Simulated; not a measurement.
# BaTiO3: a test of stability by relaxation and further scans

The task, for BaTiO3: disturb the structure and relax it again.

Method: DFT PBE, scalar-relativistic, plane waves, PAW.

2 further runs of the same task are left out: 2 set aside as unsound or not needed.

## Step 1: The structure to begin with

The structure is cubic, space group Pm-3m (No. 221). The conventional cell has a = 4.019 Å, b = 4.019 Å, c = 4.019 Å, α = 90.00°, β = 90.00°, γ = 90.00°. Ba (site symmetry m-3m) is surrounded by 12 O at 2.84 Å. Around Ti (site symmetry m-3m) lie 6 O at 2.01 Å. Around O (site symmetry 4/mmm) lie 2 Ti at 2.01 Å and 4 Ba at 2.84 Å.

Structure file:

```
Ba Ti O
1.0
     4.01925    0.00000    0.00000
     0.00000    4.01925    0.00000
     0.00000    0.00000    4.01925
Ba Ti O
1 1 3
Direct
  0.50000 0.50000 0.50000
  0.00000 0.00000 0.00000
  0.50000 0.00000 0.00000
  0.00000 0.50000 0.00000
  0.00000 0.00000 0.50000
```

It is the result of an earlier relaxation at this level (volume 12.99 Å³/atom; gap on the mesh: 1.78 eV).

## Step 2: The reference cell

Reference values: F = -10159.5657 eV; pressure 0.00 GPa; largest force 0.000 eV/Å; gap on the mesh 1.78 eV. It was computed beforehand with the settings of the runs below.

## Step 3: The disturbance

All Ti atoms moved 0.8 Å in one direction. Displacements in the unstrained cell, with the mean shift removed:

```tsv
atom	ux (Å)	uy (Å)	uz (Å)
Ba1	0.036	-0.151	-0.041
Ti2	-0.143	0.602	0.163
O3	0.036	-0.151	-0.041
O4	0.036	-0.151	-0.041
O5	0.036	-0.151	-0.041
```

## Step 4: The disturbed cell, one point

File input.yaml:

```yaml
crystal:
  lattice:
    - [4.0192501412, 0.0, 0.0]
    - [0.0, 4.0192501412, 0.0]
    - [0.0, 0.0, 4.0192501412]
  atoms:
    - { symbol: Ba, position: [0.5088875953, 0.4625397603, 0.4898781701] }
    - { symbol: Ti, position: [-0.0355503811, 0.1498409587, 0.0404873198] }
    - { symbol: O, position: [0.5088875953, -0.0374602397, -0.0101218299] }
    - { symbol: O, position: [0.0088875953, 0.4625397603, -0.0101218299] }
    - { symbol: O, position: [0.0088875953, -0.0374602397, 0.4898781701] }
basis:
  ecutwfc: 420
kpoints:
  mp_grid: { grid: [6, 6, 6] }
hamiltonian:
  xc: pbe
scf:
  occupations: { method: gaussian, width: 0.05 }
output:
  forces: true
  stress: true
  eigenvalues: true
```

The run is started by

```sh
$ dft run input.yaml --threads 1 --pin off --max-ram 2560MiB --backend cpu --events-out ev --progress --plain --runs-dir out
```

Output (excerpt; [...] marks lines left out):

```text
Warning: RAYON_NUM_THREADS=1 ignored (pool sized by the plan → 1); use --threads N
[...]
Pseudopotentials: kind: paw
Pseudopotential: Ba, paw, valence charge 10, recommended cutoff 420 eV (normal), Ba.paw
Pseudopotential: Ti, paw, valence charge 12, recommended cutoff 420 eV (normal), Ti.paw
Pseudopotential: O, paw, valence charge 6, recommended cutoff 420 eV (normal), O.paw
Functional definition: PBE
[...]
Crystal: 5 atoms, lattice volume = 64.928 Å³
Basis set: ecut = 420 eV, 1309 PW (Γ), exchange–correlation on 54×54×54 points (8 copies of the dense FFT grid, shifted against one another)
Bands: 25, of which v1, the nominal top of the filled ones, is band 20 counted from 1 (19 counted from 0)
Symmetry: 1 space group operations
[...]
SCF converged after 7 iterations
Free energy (F): -10150.920276 eV
[...]
E sigma→0 (E₀):  -10150.920276 eV
Fermi energy:    12.074962 eV
[...]
--- Forces (eV/Å), atoms counted from 1 ---
  atom   1  Ba    -0.84953985     2.28626007     0.96211512
  atom   2  Ti    -3.44917090   -45.21899873     3.72674973
  atom   3  O     -0.63519560     1.86840397     0.08200194
  atom   4  O      4.97409345    39.22781979    -5.61743673
  atom   5  O     -0.04018263     1.83651274     0.84654497
[...]
--- Stress (GPa, compression-positive) ---
       17.165603      14.498097      -2.007022
       14.498106     118.002176     -16.670488
       -2.007022     -16.670476      18.690217
  P = ⅓ Tr σ = 51.2860 GPa (512.860 kbar)
--- Band table (eV; the first three rows and the last of 112) ---
[... band rows left out ...]
[...]
```

Wall time 18 s (1 thread of Intel Xeon Platinum 8259CL at 2.50GHz (Skylake/Cascade Lake), shared host); peak memory 0.52 GiB.

## Step 5: Variant: symmetry.detect false, xc_grid 3, xc r2scan, ecutwfc left out

input.yaml: that of step 4 with these lines changed.

```diff
@@ -11,4 +11,5 @@
     - { symbol: O, position: [0.0088875953, -0.0374602397, 0.4898781701] }
+  symmetry: { detect: false }
 basis:
-  ecutwfc: 420
+  xc_grid: 3
 kpoints:
@@ -16,3 +17,3 @@
 hamiltonian:
-  xc: pbe
+  xc: r2scan
 scf:
@@ -21,3 +22,3 @@
   forces: true
+  eigenvalues: true
   stress: true
-  eigenvalues: true
```

The run is started by

```sh
$ dft run input.yaml --threads 1 --pin off --max-ram 2560MiB --backend cpu --events-out ev --progress --plain --runs-dir out
```

Output:

```text
Warning: RAYON_NUM_THREADS=1 ignored (pool sized by the plan → 1); use --threads N
Engine: dft, x86_64-unknown-linux-gnu
[... 1 set-up line as earlier in the session ...]
Pseudopotential: Ba, paw, valence charge 10, recommended cutoff 500 eV (meta_gga), Ba.paw
Pseudopotential: Ti, paw, valence charge 12, recommended cutoff 500 eV (meta_gga), Ti.paw
Pseudopotential: O, paw, valence charge 6, recommended cutoff 500 eV (meta_gga), O.paw
Functional definition: r2SCAN
  parameter k0 = 0.174
  parameter k1 = 0.065
  parameter a1 = 4.9479
  exchange = r2scan_x(k0 = k0, k1 = k1, a1 = a1)
  correlation = r2scan_c
Crystal: 5 atoms, lattice volume = 64.928 Å³
Basis set: ecut = 500 eV, 1647 PW (Γ), exchange–correlation on 90×90×90 points (27 copies of the dense FFT grid, shifted against one another)
Bands: 25, of which v1, the nominal top of the filled ones, is band 20 counted from 1 (19 counted from 0)
[... 1 set-up line as earlier in the session ...]
k-points: 112 of 216 (time reversal used)
Non-local potential: Ba, projectors of the file, l = 0: 3, l = 1: 2, l = 2: 2, l = 3: 2
Non-local potential: Ti, projectors of the file, l = 0: 3, l = 1: 2, l = 2: 3, l = 3: 1
Non-local potential: O, projectors of the file, l = 0: 2, l = 1: 2, l = 2: 1
PAW form: soft (Blöchl's): semilocal exchange-correlation on the pseudo side does not see the compensation charge
PAW frozen core: Ba, regenerated for the run's functional (the file was generated under x = pbe(κ = 0.804, μ = 0.2195149727645171), c = pbe(β = 0.06672455060314922))
PAW frozen core: Ti, regenerated for the run's functional (the file was generated under x = pbe(κ = 0.804, μ = 0.2195149727645171), c = pbe(β = 0.06672455060314922))
PAW frozen core: O, regenerated for the run's functional (the file was generated under x = pbe(κ = 0.804, μ = 0.2195149727645171), c = pbe(β = 0.06672455060314922))
PAW one-centre angular grid: Ba, 302 points (default); XC on 160 Gauss nodes
PAW one-centre angular grid: Ti, 590 points (default); XC on 160 Gauss nodes
PAW one-centre angular grid: O, 302 points (default); XC on 160 Gauss nodes
Initial density: superposition of atomic densities (neutral atoms: chi_scale 0, normalization atom), corrected by the library's trained network
Initial wavefunctions: pseudopotential atomic-orbital guess
Functional: x = r2scan, c = r2scan; τ floored in thin density (d = 2e-4 eV/Å³)
SCF iter   1: F=—  HF=-10174.912740 eV  |F-HF|=—  |Δ(HF+E_count)|=         —  Δρ=2.76e-2  dr2=6.65e-1  dr2_τ=7.59e-1  ethr=1.77e-3  ⟨swp⟩=6.8  Hψ=13978  notcnv=0
preconditioner: auto → Resta (q_TF=auto, 2.517 Å⁻¹)  ε∞=4.6  [insulator: Δε(μ)=3.190 eV  Ē_g=13.243 eV  σ=0.050 eV  W_gap=1.00  n_scr=18 (ndim 8)  ℏωp=25.2 eV  f_vac=0.001  D(μ)=0.00/eV (n_scr^D=0)  ε∞_Penn≈4.6]
SCF iter   2: F=—  HF=-10175.030304 eV  |F-HF|=—  |Δ(HF+E_count)|=   1.18e-1  Δρ=1.54e-2  dr2=9.79e-2  dr2_τ=2.42e-2  ethr=1.66e-3  ⟨swp⟩=3.0  Hψ=5318  notcnv=0  defer=112
SCF iter   3: F=—  HF=-10175.027078 eV  |F-HF|=—  |Δ(HF+E_count)|=   3.23e-3  Δρ=6.83e-3  dr2=3.15e-2  dr2_τ=2.40e-3  ethr=2.45e-4  ⟨swp⟩=2.1  Hψ=4242  notcnv=0
automatic band count: iteration 3 solves 24 bands in place of 25: the levels show a gap, and the empty bands left out lie too high to hold charge; the band table lists the bands solved (type scf.n_extra_bands for more)
SCF iter   4: F=—  HF=-10175.026150 eV  |F-HF|=—  |Δ(HF+E_count)|=   9.28e-4  Δρ=1.80e-3  dr2=2.10e-3  dr2_τ=2.71e-4  ethr=7.88e-5  ⟨swp⟩=2.9  Hψ=5193  notcnv=0
SCF iter   5: F=—  HF=-10175.026241 eV  |F-HF|=—  |Δ(HF+E_count)|=   9.04e-5  Δρ=6.73e-4  dr2=2.48e-4  dr2_τ=3.18e-5  ethr=5.25e-6  ⟨swp⟩=2.5  Hψ=4830  notcnv=0
SCF iter   6: F=—  HF=-10175.026278 eV  |F-HF|=—  |Δ(HF+E_count)|=   3.74e-5  Δρ=3.12e-4  dr2=4.66e-5  dr2_τ=8.46e-6  ethr=6.21e-7  ⟨swp⟩=2.0  Hψ=4624  notcnv=0
SCF iter   7: F=—  HF=-10175.026272 eV  |F-HF|=—  |Δ(HF+E_count)|=   6.32e-6  Δρ=5.52e-5  dr2=1.68e-6  dr2_τ=1.45e-7  ethr=1.17e-7  ⟨swp⟩=2.0  Hψ=4367  notcnv=0
SCF iter   8: F=—  HF=-10175.026272 eV  |F-HF|=—  |Δ(HF+E_count)|=   3.14e-7  Δρ=1.34e-5  dr2=1.15e-7  dr2_τ=1.07e-8  ethr=4.21e-9  ⟨swp⟩=2.1  Hψ=3862  notcnv=0
SCF iter   9: F=-10175.026272 eV  HF=-10175.026272 eV  |F-HF|=3.94e-8  |Δ(HF+E_count)|=   3.62e-8  Δρ=9.58e-6  dr2=5.08e-8  dr2_τ=6.39e-9  ethr=2.50e-10  ⟨swp⟩=6.2  Hψ=12608  notcnv=0
SCF 1 converged in 9 iterations: F = -10175.026272 eV  dr2 = 5.08e-8
SCF converged after 9 iterations
Free energy (F): -10175.026272 eV
Harris-Foulkes:  -10175.026272 eV  (|F-HF|=3.94e-8)
Internal energy: -10175.026272 eV  (E = F + TS)
E sigma→0 (E₀):  -10175.026272 eV
Fermi energy:    11.994565 eV
--- Per-component energies (eV) ---
  E_band       = -182.563192
  E_kinetic    = 995.480853
  E_local      = -2359.023441  (includes V_loc(G=0)·N_el)
  E_nonlocal   = 213.029904
  E_hartree    = 937.092559
  E_xc         = -476.000303
  E_vxc        = -606.158620  (∫ρ·V_xc dr)
  E_paw        = -6796.006872  (= ΣΔE_a)
  E_vpaw       = -337.481037  (= ΣTr[D̂ρ^β])
  E_aug_tail   = 0.003208  (compensation charges beyond the density's cutoff)
  E_vtau       = 37.401875  (kinetic-family band-sum trace: ∫τ·v_τ [+ j·A + Jᵃ·Aᵃ] dr)
  E_ewald      = -2689.323317
  E_core_change = -0.278864  (= ΣΔE_core)
  E_smearing   = -0.000000  (= −TS)
  E_closure    = -0.000000  (closes the sum)
  Σ components = -10175.026272   (vs F -10175.026272, Δ=0.00e0)
--- Forces (eV/Å), atoms counted from 1 ---
  atom   1  Ba    -0.86695229     2.39877214     0.98238308
  atom   2  Ti    -3.42019337   -45.86717661     3.68960253
  atom   3  O     -0.61288043     2.04115048     0.12016279
  atom   4  O      4.97312535    39.41888723    -5.61491930
  atom   5  O     -0.07275222     2.00831462     0.82277576
  max |Σ_I F_I| component: 3.47e-4 eV/Å
--- Stress (GPa, compression-positive) ---
       14.668808      14.549875      -2.024116
       14.549872     115.574992     -16.727793
       -2.024116     -16.727796      16.220242
  P = ⅓ Tr σ = 48.8213 GPa (488.213 kbar)
--- Band table (eV; the first three rows and the last of 112) ---
  k-point 0: bands = ["-48.0100", "-26.1268", "-22.4473", "-22.3949", "-16.1840", "-7.5663", "-6.2355", "-6.1129", "-1.1966", "-1.1512", "-0.6719", "3.9259", "4.0340", "6.4576", "8.2121", "8.5706", "8.7598", "9.1056", "10.0743", "10.1892", "13.2522", "13.6077", "14.5306", "16.5882"]
  k-point 1: bands = ["-48.0098", "-26.1263", "-22.4536", "-22.3991", "-16.1559", "-7.5973", "-6.2585", "-6.1297", "-1.1483", "-1.0736", "-0.6257", "3.7918", "3.8996", "6.5218", "8.1230", "8.4760", "8.8024", "9.0931", "9.7530", "10.0433", "13.4453", "13.9475", "14.9768", "16.5449"]
  k-point 2: bands = ["-48.0094", "-26.1251", "-22.4697", "-22.4039", "-16.0990", "-7.6768", "-6.3279", "-6.1143", "-1.0499", "-0.9168", "-0.5296", "3.5379", "3.6321", "6.6318", "7.9806", "8.4212", "8.6334", "9.1642", "9.3150", "9.6350", "13.8420", "14.6134", "15.9041", "16.7511"]
  k-point 111: bands = ["-48.0073", "-26.1516", "-22.4792", "-22.4291", "-15.9562", "-6.9917", "-6.3035", "-6.1899", "-1.8964", "-1.8686", "-1.2358", "4.2121", "4.2570", "5.4336", "7.5989", "8.7459", "8.8276", "9.5882", "9.7516", "10.7369", "14.2116", "15.1796", "15.4429", "16.7622"]
```

Run time: 37 s. Hardware: 1 thread of Intel Xeon Platinum 8259CL at 2.50GHz (Skylake/Cascade Lake), shared host; peak memory 0.56 GiB.

```tsv
run	ending	energy change	pressure (GPa)	gap (eV)	force (eV/Å)	cycles	time
step 4	converged	-	51.3	2.15	45.50	7	18 s
variant	converged	not comparable	48.8	2.52	46.14	9	37 s
```

Total energies don't compare across a change of functional; the pressure goes from 51.3 to 48.8 GPa, the gap on the mesh goes from 2.15 to 2.52 eV and the largest force goes from 45.50 to 46.14 eV/Å. The numerical grids and cutoff changed too. Cost: 9 SCF cycles against 7, 37 s against 18 s.

(Part 1 of 4 ends here.)
